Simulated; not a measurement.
# CH₃Cl₃OZr: a spread of methods and bases

How do the results and run time of CH₃Cl₃OZr respond when the settings are drawn wide?

Method: the settings change from run to run; program: unnamed code, Gaussian basis.

### 1 The relaxed structure

The structure was relaxed beforehand with PBE0-D4 in a triple-zeta def2 set. Zr takes a core potential in def2 sets; no spin-orbit term is included.

SMILES `C[O][Zr]([Cl])([Cl])[Cl]`, 9 atoms, charge 0, spin multiplicity 1.

Atoms are counted from 1 here; the program's logs count them from 0.

Bond lengths: C1–O2 1.397 Å, C1–H7 1.093 Å, C1–H8 1.093 Å, C1–H9 1.093 Å, O2–Zr3 1.867 Å, Zr3–Cl4 2.342 Å, Zr3–Cl5 2.342 Å, Zr3–Cl6 2.342 Å. Angles: O2–C1–H7 109.8°, O2–C1–H8 109.8°, O2–C1–H9 109.8°, H7–C1–H8 109.2°, H7–C1–H9 109.2°, H8–C1–H9 109.2°, C1–O2–Zr3 179.9°, O2–Zr3–Cl4 108.2°, O2–Zr3–Cl5 108.2°, O2–Zr3–Cl6 108.2°, Cl4–Zr3–Cl5 110.7°, Cl4–Zr3–Cl6 110.7°, Cl5–Zr3–Cl6 110.7°.

### 2 HF/def2-mTZVPP

This run has finite nuclei, a point charge of 2.00 e beside it, relativity set to none.

The input, in.yaml:

```yaml
crystal:
  periodic: [false, false, false]
  atoms:
    - {symbol: C, position_ang: [0.440659, -1.388853, 0.927106]}
    - {symbol: O, position_ang: [0.085333, -0.265007, 0.176653]}
    - {symbol: Zr, position_ang: [-0.392279, 1.236454, -0.825486]}
    - {symbol: Cl, position_ang: [-1.927666, 0.566426, -2.461836]}
    - {symbol: Cl, position_ang: [1.545716, 2.102795, -1.814577]}
    - {symbol: Cl, position_ang: [-1.355535, 2.805887, 0.621671]}
    - {symbol: H, position_ang: [-0.030867, -2.279288, 0.504489]}
    - {symbol: H, position_ang: [1.525840, -1.515424, 0.911471]}
    - {symbol: H, position_ang: [0.108808, -1.262990, 1.960519]}
basis:
  gaussian: {orbitals: def2-mTZVPP, nuclear_model: gaussian, point_charges: [{charge: 2.00, position_ang: [4.621, 0.145, 0.487]}]}
hamiltonian: {xc: {name: HF}, pseudopotentials: {relativity: none}}
output: {forces: true}
```

Command:

```bash
$ dft run in.yaml --threads 4 --pin off --events-out ev --progress --plain --max-ram 11315MiB
```

Log:

```text
Functional definition: HF
  name "HF"
  cite "Fock, Z. Phys. 61, 126 (1930) doi:10.1007/BF01340294"
  parent pbe
  exchange = exact_x
  correlation = 0
1649 factors; integrals over basis functions are off by at most 1.1e-3 eV
mean field evaluation 1: about -41898.1297 eV, gradient 4.5e1 eV
mean field evaluation 2: about -41898.1345 eV, gradient 4.5e1 eV
mean field evaluation 4: about -41902.5356 eV, gradient 3.6e0 eV
mean field evaluation 8: about -41902.5756 eV, gradient 6.1e-4 eV
mean field -41902.57556140 eV, -1539.8912492955 hartree, gradient 1.7e-5 eV, S^2 0.000000; 0 other end points of the search recorded, 0 dependent functions left out
the calculation of the forces begins
reference -41902.57556140 eV, -1539.8912492955 hartree; 40, 40 occupied and 132, 132 virtual orbitals, 1649 factors
Total energy: -41902.57556140 eV, -1539.8912492955 hartree
Atom 0 at     0.440659    -1.388853     0.927106 Å, force    -0.874063     0.039627     0.048427 eV/Å
Atom 1 at     0.085333    -0.265007     0.176653 Å, force     1.124546    -1.042623     0.793893 eV/Å
Atom 2 at    -0.392279     1.236454    -0.825486 Å, force    -2.386707     0.342798    -0.302671 eV/Å
Atom 3 at    -1.927666     0.566426    -2.461836 Å, force     0.057765    -0.026119    -0.068594 eV/Å
Atom 4 at     1.545716     2.102795    -1.814577 Å, force     1.731909     0.243957    -0.253063 eV/Å
Atom 5 at    -1.355535     2.805887     0.621671 Å, force     0.078095     0.154991     0.179126 eV/Å
Atom 6 at    -0.030867    -2.279288     0.504489 Å, force     0.310828     0.271943     0.195711 eV/Å
Atom 7 at     1.525840    -1.515424     0.911471 Å, force     0.054113    -0.093014    -0.010083 eV/Å
Atom 8 at     0.108808    -1.262990     1.960519 Å, force     0.177132    -0.098081    -0.343631 eV/Å
Dipole moment:    -0.607987    -0.430019     0.211105 e Å
```

Run time: 2.8 s. Hardware: 4 threads of Arm Neoverse V1, shared host.

Largest force 2.430 eV/Å, dipole 3.72 D.

### 3 r2SCAN0/STO-3G

Options: D4 dispersion.

Edit in.yaml of step 2 so:

```diff
@@ -13,4 +13,4 @@
 basis:
-  gaussian: {orbitals: def2-mTZVPP, nuclear_model: gaussian, point_charges: [{charge: 2.00, position_ang: [4.621, 0.145, 0.487]}]}
-hamiltonian: {xc: {name: HF}, pseudopotentials: {relativity: none}}
+  gaussian: {orbitals: STO-3G}
+hamiltonian: {xc: {name: r2SCAN0}, dispersion: d4}
 output: {forces: true}
```

Launched as before.

Log:

```text
Functional definition: r2SCAN0
  name "r2SCAN0"
  cite "Bursch, Neugebauer, Ehlert & Grimme, J. Chem. Phys. 156, 134105 (2022) doi:10.1063/5.0086040"
  cite "Furness, Kaplan, Ning, Perdew & Sun, J. Phys. Chem. Lett. 11, 8208 (2020) doi:10.1021/acs.jpclett.0c02405"
  cite "Furness, Kaplan, Ning, Perdew & Sun, J. Phys. Chem. Lett. 11, 9248 (2020) doi:10.1021/acs.jpclett.0c03077"
  parent r2scan
  parameter a = 0.25
  parameter k0 = 0.174
  parameter k1 = 0.065
  parameter a1 = 4.9479
  exchange = (1 - a)*r2scan_x(k0 = k0, k1 = k1, a1 = a1) + a*exact_x
  correlation = r2scan_c
810 factors; integrals over basis functions are off by at most 4.2e-5 eV
mean field evaluation 1: about -135636.2437 eV, gradient 2.4e1 eV
mean field evaluation 2: about -135632.5037 eV, gradient 4.4e1 eV
mean field evaluation 4: about -135638.8353 eV, gradient 1.8e0 eV
mean field evaluation 8: about -135638.8206 eV, gradient 3.4e-2 eV
mean field -135638.82061898 eV, -4984.6347184528 hartree, gradient 6.5e-6 eV, S^2 0.000000; 0 other end points of the search recorded, 0 dependent functions left out
the calculation of the forces begins
reference -135638.82062396 eV, -4984.6347186359 hartree; 54, 54 occupied and 13, 13 virtual orbitals, 810 factors
Total energy: -135638.90633256 eV, -4984.6378683689 hartree
Atom 0 at     0.440659    -1.388853     0.927106 Å, force     0.210744    -0.661118     0.443288 eV/Å
Atom 1 at     0.085333    -0.265007     0.176653 Å, force    -0.751558     2.364888    -1.578399 eV/Å
Atom 2 at    -0.392279     1.236454    -0.825486 Å, force     0.196130    -0.602899     0.408551 eV/Å
Atom 3 at    -1.927666     0.566426    -2.461836 Å, force     0.338416     0.124680     0.368017 eV/Å
Atom 4 at     1.545716     2.102795    -1.814577 Å, force    -0.416543    -0.209215     0.230025 eV/Å
Atom 5 at    -1.355535     2.805887     0.621671 Å, force     0.217593    -0.364719    -0.304276 eV/Å
Atom 6 at    -0.030867    -2.279288     0.504489 Å, force    -0.170555    -0.468539    -0.117514 eV/Å
Atom 7 at     1.525840    -1.515424     0.911471 Å, force     0.487010    -0.145142     0.053631 eV/Å
Atom 8 at     0.108808    -1.262990     1.960519 Å, force    -0.111237    -0.037936     0.496676 eV/Å
Dipole moment:     0.238297    -0.752347     0.501986 e Å
```

Wall time 3.2 s (4 threads of Arm Neoverse V1, shared host).

Largest force 2.941 eV/Å, dipole 4.49 D.

### 4 B3LYP5/def2-mTZVPP

Options: the search for lower states set to off.

Edit in.yaml of step 3 so:

```diff
@@ -13,4 +13,5 @@
 basis:
-  gaussian: {orbitals: STO-3G}
-hamiltonian: {xc: {name: r2SCAN0}, dispersion: d4}
+  gaussian: {orbitals: def2-mTZVPP}
+hamiltonian: {xc: {name: B3LYP5}}
+scf: {lower_state_search: off}
 output: {forces: true}
```

The command is unchanged.

Log:

```text
Functional definition: B3LYP5
  name "B3LYP5"
  cite "Stephens, Devlin, Chabalowski & Frisch, J. Phys. Chem. 98, 11623 (1994) doi:10.1021/j100096a001"
  cite "Becke, Phys. Rev. A 38, 3098 (1988) doi:10.1103/PhysRevA.38.3098"
  cite "Lee, Yang & Parr, Phys. Rev. B 37, 785 (1988) doi:10.1103/PhysRevB.37.785"
  cite "Vosko, Wilk & Nusair, Can. J. Phys. 58, 1200 (1980) doi:10.1139/p80-159"
  parameter a0 = 0.2
  parameter ax = 0.72
  parameter ac = 0.81
  exchange = (1 - a0 - ax)*slater_x + ax*b88_x + a0*exact_x
  correlation = (1 - ac)*vwn5_c + ac*lyp_c
these checks for a lower state are left out or cut short: stability, starts, cluster_reference, orbital_swaps, neighbouring_geometries, increment
1649 factors; integrals over basis functions are off by at most 1.1e-3 eV
mean field evaluation 1: about -41977.0904 eV, gradient 6.5e1 eV
mean field evaluation 2: about -41896.8577 eV, gradient 2.1e2 eV
mean field evaluation 4: about -41984.8144 eV, gradient 9.1e0 eV
mean field evaluation 8: about -41985.0923 eV, gradient 1.2e0 eV
mean field evaluation 16: about -41985.0958 eV, gradient 1.3e-4 eV
mean field -41985.09577439 eV, -1542.9238111889 hartree, gradient 9.7e-6 eV, S^2 0.000000; 0 other end points of the search recorded, 0 dependent functions left out
the calculation of the forces begins
reference -41985.09610026 eV, -1542.9238231643 hartree; 40, 40 occupied and 132, 132 virtual orbitals, 1649 factors
Total energy: -41985.09610026 eV, -1542.9238231643 hartree
Atom 0 at     0.440659    -1.388853     0.927106 Å, force     0.097183    -0.305712     0.205459 eV/Å
Atom 1 at     0.085333    -0.265007     0.176653 Å, force     0.116844    -0.366815     0.244757 eV/Å
Atom 2 at    -0.392279     1.236454    -0.825486 Å, force    -0.093251     0.301501    -0.197153 eV/Å
Atom 3 at    -1.927666     0.566426    -2.461836 Å, force    -0.375437    -0.164873    -0.399444 eV/Å
Atom 4 at     1.545716     2.102795    -1.814577 Å, force     0.472398     0.210340    -0.240042 eV/Å
Atom 5 at    -1.355535     2.805887     0.621671 Å, force    -0.234368     0.380044     0.351735 eV/Å
Atom 6 at    -0.030867    -2.279288     0.504489 Å, force    -0.004023    -0.028289     0.002169 eV/Å
Atom 7 at     1.525840    -1.515424     0.911471 Å, force     0.021491    -0.015530     0.007475 eV/Å
Atom 8 at     0.108808    -1.262990     1.960519 Å, force    -0.000837    -0.010666     0.025044 eV/Å
Dipole moment:     0.191045    -0.603750     0.402742 e Å
Checks for a lower state left out: stability, starts, cluster_reference, orbital_swaps, neighbouring_geometries, increment
```

It took 3.4 s on 4 threads of Arm Neoverse V1, shared host.

Largest force 0.572 eV/Å, dipole 3.60 D.

### 5 wB97/x2c-TZVPPall

This run has a point charge of 1.00 e beside it, high accuracy.

Edit in.yaml of step 4 so:

```diff
@@ -13,5 +13,4 @@
 basis:
-  gaussian: {orbitals: def2-mTZVPP}
-hamiltonian: {xc: {name: B3LYP5}}
-scf: {lower_state_search: off}
-output: {forces: true}
+  gaussian: {orbitals: x2c-TZVPPall, point_charges: [{charge: 1.00, position_ang: [4.356, 0.562, 0.953]}]}
+hamiltonian: {xc: {name: wB97}}
+accuracy: high
```

Same command.

Log:

```text
Functional definition: wB97
  name "wB97"
  cite "Chai & Head-Gordon, J. Chem. Phys. 128, 084106 (2008) doi:10.1063/1.2834918"
  cite "Becke, J. Chem. Phys. 107, 8554 (1997) doi:10.1063/1.475007"
  parameter omega = 0.4/bohr
  parameter cx1 = 1.13116
  parameter cx2 = -2.74915
  parameter cx3 = 12.0900
  parameter cx4 = -5.71642
  parameter css1 = -2.55352
  parameter css2 = 11.8926
  parameter css3 = -26.9452
  parameter css4 = 17.0927
  parameter cos1 = 3.99051
  parameter cos2 = -17.0066
  parameter cos3 = 1.07292
  parameter cos4 = 8.88211
  # The coefficients of nought are those of the uniform gas.
  exchange = spin_sum(e_x_unif_sr(omega)*poly(b97_u_x, 1, cx1, cx2, cx3, cx4)) + exact_x_lr(omega)
  correlation = spin_sum(e_c_pw_same_spin*poly(b97_u_same, 1, css1, css2, css3, css4))
      + integral(e_c_pw_opposite_spin*poly(b97_u_opposite, 1, cos1, cos2, cos3, cos4))
5029 factors; integrals over basis functions are off by at most 3.0e-8 eV
965 factors; integrals over basis functions are off by at most 2.2e-9 eV
mean field evaluation 1: about -138749.1725 eV, gradient 5.6e1 eV
mean field evaluation 2: about -138741.3830 eV, gradient 9.2e1 eV
mean field evaluation 4: about -138755.1977 eV, gradient 2.4e0 eV
mean field evaluation 8: about -138755.2069 eV, gradient 3.4e-1 eV
mean field evaluation 16: about -138755.2072 eV, gradient 1.9e-4 eV
mean field -138755.20717922 eV, -5099.1598121788 hartree, gradient 7.9e-8 eV, S^2 0.000000; 0 other end points of the search recorded, 0 dependent functions left out
reference -138755.20717738 eV, -5099.1598121112 hartree; 54, 54 occupied and 255, 255 virtual orbitals, 5029 factors
Total energy: -138755.20717738 eV, -5099.1598121112 hartree
Relativity: scalar
```

Run time: 74 s. Hardware: 4 threads of Arm Neoverse V1, shared host; peak memory 3.4 GiB.

### 6 PBE0-DH/def2-TZVPP

Set apart from the defaults: unrestricted orbitals, the search for lower states set to full.

Edit in.yaml of step 5 so:

```diff
@@ -13,4 +13,5 @@
 basis:
-  gaussian: {orbitals: x2c-TZVPPall, point_charges: [{charge: 1.00, position_ang: [4.356, 0.562, 0.953]}]}
-hamiltonian: {xc: {name: wB97}}
-accuracy: high
+  gaussian: {orbitals: def2-TZVPP}
+magnetization: {spin_polarized: true, initial_magnetization: 0}
+hamiltonian: {xc: {name: PBE0-DH}}
+scf: {lower_state_search: full}
```

Same command.

Log:

```text
Functional definition: PBE0-DH
  name "PBE0-DH"
  cite "Brémond & Adamo, J. Chem. Phys. 135, 024106 (2011) doi:10.1063/1.3604569"
  cite "Perdew, Burke & Ernzerhof, Phys. Rev. Lett. 77, 3865 (1996) doi:10.1103/PhysRevLett.77.3865"
  parameter a = 1/2
  parameter c = 1/8
  exchange = (1 - a)*pbe_x + a*exact_x
  correlation = (1 - c)*pbe_c + c*(mp2_os + mp2_ss)
1758 factors; integrals over basis functions are off by at most 1.1e-3 eV
mean field evaluation 1: about -41963.3039 eV, gradient 3.7e1 eV
mean field evaluation 2: about -41963.4542 eV, gradient 3.7e1 eV
mean field evaluation 4: about -41968.5601 eV, gradient 6.7e0 eV
mean field evaluation 8: about -41968.7483 eV, gradient 4.2e-1 eV
mean field evaluation 16: about -41968.7491 eV, gradient 2.6e-4 eV
mean field evaluation 32: about -41968.5592 eV, gradient 1.3e0 eV
mean field evaluation 64: about -41968.7490 eV, gradient 4.1e-2 eV
mean field evaluation 96: about -41968.7491 eV, gradient 1.4e-3 eV
mean field evaluation 128: about -41968.7491 eV, gradient 2.3e-5 eV
mean field evaluation 160: about -41968.7491 eV, gradient 4.6e-6 eV
mean field -41968.74905899 eV, -1542.3230804782 hartree, gradient 4.7e-6 eV, S^2 0.000000; 5 other end points of the search recorded, 0 dependent functions left out
17 core orbitals not correlated: weight in the atoms' cores, before any rotation towards them, 1.000 or more for the frozen orbitals, at most 0.000 for the correlated occupied ones
reference -41968.74908989 eV, -1542.3230816135 hartree; 23, 23 occupied and 246, 246 virtual orbitals, 1758 factors
second order -44.45983735 eV of doubles, -0.00000000 eV of singles
Total energy: -41974.30656956 eV, -1542.5273152243 hartree
```

It took 59 s on 4 threads of Arm Neoverse V1, shared host; peak memory 1.3 GiB.

⟨S²⟩ 0.000.

### 7 B2PLYP/def2-SVP

Options: density fitting with def2-universal-jkfit, high accuracy.

Edit in.yaml of step 6 so:

```diff
@@ -13,5 +13,4 @@
 basis:
-  gaussian: {orbitals: def2-TZVPP}
-magnetization: {spin_polarized: true, initial_magnetization: 0}
-hamiltonian: {xc: {name: PBE0-DH}}
-scf: {lower_state_search: full}
+  gaussian: {orbitals: def2-SVP, fitting: {mean_field: def2-universal-jkfit}}
+hamiltonian: {xc: {name: B2PLYP}}
+accuracy: high
```

Same command.

Log:

```text
Functional definition: B2PLYP
  name "B2PLYP"
  cite "Grimme, J. Chem. Phys. 124, 034108 (2006) doi:10.1063/1.2148954"
  cite "Becke, Phys. Rev. A 38, 3098 (1988) doi:10.1103/PhysRevA.38.3098"
  cite "Lee, Yang & Parr, Phys. Rev. B 37, 785 (1988) doi:10.1103/PhysRevB.37.785"
  parameter a = 0.53
  parameter c = 0.27
  exchange = (1 - a)*b88_x + a*exact_x
  correlation = (1 - c)*lyp_c + c*(mp2_os + mp2_ss)
845 factors; integrals over basis functions are off by at most 2.4e-1 eV
mean field evaluation 1: about -41944.0993 eV, gradient 4.6e1 eV
mean field evaluation 2: about -41944.0984 eV, gradient 4.6e1 eV
mean field evaluation 4: about -41948.6961 eV, gradient 5.7e0 eV
mean field evaluation 8: about -41948.7693 eV, gradient 4.1e-2 eV
mean field evaluation 16: about -41948.7693 eV, gradient 6.1e-6 eV
mean field -41948.76925451 eV, -1541.5888362064 hartree, gradient 6.5e-8 eV, S^2 0.000000; 0 other end points of the search recorded, 0 dependent functions left out
17 core orbitals not correlated: weight in the atoms' cores, before any rotation towards them, 1.000 or more for the frozen orbitals, at most 0.000 for the correlated occupied ones
reference -41948.76928625 eV, -1541.5888373725 hartree; 23, 23 occupied and 88, 88 virtual orbitals, 845 factors
second order -32.50511732 eV of doubles, -0.00000000 eV of singles
Total energy: -41957.54566792 eV, -1541.9113634502 hartree
```

Run time: 7 s. Hardware: 4 threads of Arm Neoverse V1, shared host.

### 8 HF/ANO-RCC-VTZP

Options: charge +1, multiplicity 2, finite nuclei, high accuracy, the search for lower states set to off.

Edit in.yaml of step 7 so:

```diff
@@ -13,4 +13,7 @@
 basis:
-  gaussian: {orbitals: def2-SVP, fitting: {mean_field: def2-universal-jkfit}}
-hamiltonian: {xc: {name: B2PLYP}}
+  gaussian: {orbitals: ANO-RCC-VTZP, nuclear_model: gaussian}
+total_charge: 1
+magnetization: {spin_polarized: true, initial_magnetization: 1}
+hamiltonian: {xc: {name: HF}}
 accuracy: high
+scf: {lower_state_search: off}
```

The command is unchanged.

Log:

```text
Functional definition: HF
  name "HF"
  cite "Fock, Z. Phys. 61, 126 (1930) doi:10.1007/BF01340294"
  parent pbe
  exchange = exact_x
  correlation = 0
these checks for a lower state are left out or cut short: stability, starts, cluster_reference, orbital_swaps, neighbouring_geometries, increment
5029 factors; integrals over basis functions are off by at most 4.7e-9 eV
mean field evaluation 1: about -138593.4552 eV, gradient 4.0e1 eV
mean field evaluation 2: about -138593.6415 eV, gradient 4.0e1 eV
mean field evaluation 4: about -138600.2703 eV, gradient 3.8e0 eV
mean field evaluation 8: about -138600.4398 eV, gradient 3.1e-1 eV
mean field evaluation 16: about -138600.7234 eV, gradient 1.9e0 eV
mean field evaluation 32: about -138601.0600 eV, gradient 8.8e-3 eV
mean field -138601.05999549 eV, -5093.4950076617 hartree, gradient 2.5e-8 eV, S^2 0.762148; 0 other end points of the search recorded, 0 dependent functions left out
reference -138601.05999549 eV, -5093.4950076617 hartree; 54, 53 occupied and 218, 219 virtual orbitals, 5029 factors
Total energy: -138601.05999549 eV, -5093.4950076617 hartree
Relativity: scalar
Checks for a lower state left out: stability, starts, cluster_reference, orbital_swaps, neighbouring_geometries, increment
```

Wall time 5 min (4 threads of Arm Neoverse V1, shared host); peak memory 3.7 GiB.

⟨S²⟩ 0.762.

### 9 PBE0-DH/ANO-RCC-VTZP

Edit in.yaml of step 8 so:

```diff
@@ -13,7 +13,3 @@
 basis:
-  gaussian: {orbitals: ANO-RCC-VTZP, nuclear_model: gaussian}
-total_charge: 1
-magnetization: {spin_polarized: true, initial_magnetization: 1}
-hamiltonian: {xc: {name: HF}}
-accuracy: high
-scf: {lower_state_search: off}
+  gaussian: {orbitals: ANO-RCC-VTZP}
+hamiltonian: {xc: {name: PBE0-DH}}
```

The command is unchanged.

Log:

```text
Functional definition: PBE0-DH
  name "PBE0-DH"
  cite "Brémond & Adamo, J. Chem. Phys. 135, 024106 (2011) doi:10.1063/1.3604569"
  cite "Perdew, Burke & Ernzerhof, Phys. Rev. Lett. 77, 3865 (1996) doi:10.1103/PhysRevLett.77.3865"
  parameter a = 1/2
  parameter c = 1/8
  exchange = (1 - a)*pbe_x + a*exact_x
  correlation = (1 - c)*pbe_c + c*(mp2_os + mp2_ss)
1766 factors; integrals over basis functions are off by at most 1.3e-3 eV
mean field evaluation 1: about -138705.9072 eV, gradient 5.3e1 eV
mean field evaluation 2: about -138706.0644 eV, gradient 5.3e1 eV
mean field evaluation 4: about -138711.2871 eV, gradient 9.1e0 eV
mean field evaluation 8: about -138711.4684 eV, gradient 6.0e-1 eV
mean field evaluation 16: about -138711.4692 eV, gradient 1.5e-4 eV
mean field -138711.46918782 eV, -5097.5524706416 hartree, gradient 6.9e-6 eV, S^2 0.000000; 0 other end points of the search recorded, 0 dependent functions left out
31 core orbitals not correlated: weight in the atoms' cores, before any rotation towards them, 1.000 or more for the frozen orbitals, at most 0.000 for the correlated occupied ones
reference -138711.46922691 eV, -5097.5524720782 hartree; 23, 23 occupied and 218, 218 virtual orbitals, 1766 factors
second order -45.98209085 eV of doubles, -0.00000000 eV of singles
Total energy: -138717.21698827 eV, -5097.7636984121 hartree
Relativity: scalar
```

It took 32 s on 4 threads of Arm Neoverse V1, shared host; peak memory 1.2 GiB.

### 10 All runs side by side

```csv
level,charge,multiplicity,geometry,functions,energy (eV),time
HF/def2-mTZVPP,0,1,"relaxed, point charge",172,-41902.576,2.8 s
r2SCAN0/STO-3G,0,1,relaxed,67,-135638.906,3.2 s
B3LYP5/def2-mTZVPP,0,1,relaxed,172,-41985.096,3.4 s
wB97/x2c-TZVPPall,0,1,"relaxed, point charge",309,-138755.207,74 s
PBE0-DH/def2-TZVPP,0,1,relaxed,286,-41974.307,59 s
B2PLYP/def2-SVP,0,1,relaxed,128,-41957.546,7 s
HF/ANO-RCC-VTZP,1,2,relaxed,272,-138601.060,5 min
PBE0-DH/ANO-RCC-VTZP,0,1,relaxed,272,-138717.217,32 s
```

### 11 Results

```
                                         quantity                   value
                                             runs                       8
                                         quickest   HF/def2-mTZVPP, 2.8 s
                                          slowest  HF/ANO-RCC-VTZP, 5 min
spread of total energies, same state and geometry              96759.7 eV
                  dipole, same state and geometry          3.60 to 4.49 D
```

In words: HF/ANO-RCC-VTZP took 107 times as long as HF/def2-mTZVPP. The jobs differ in tasks and options as well as level. The totals spread over 96760 eV; they can't be compared across methods or bases. Some of these runs are scalar-relativistic and others not, which shifts the totals of all-electron atoms past neon by several eV an atom and more; core potentials, where a basis has them, take the core out of the total altogether. At the PBE0-D4/def2-TZVP geometry and in the same state, the sound runs without point charges leave forces up to 2.94 eV/Å (r2SCAN0/STO-3G).
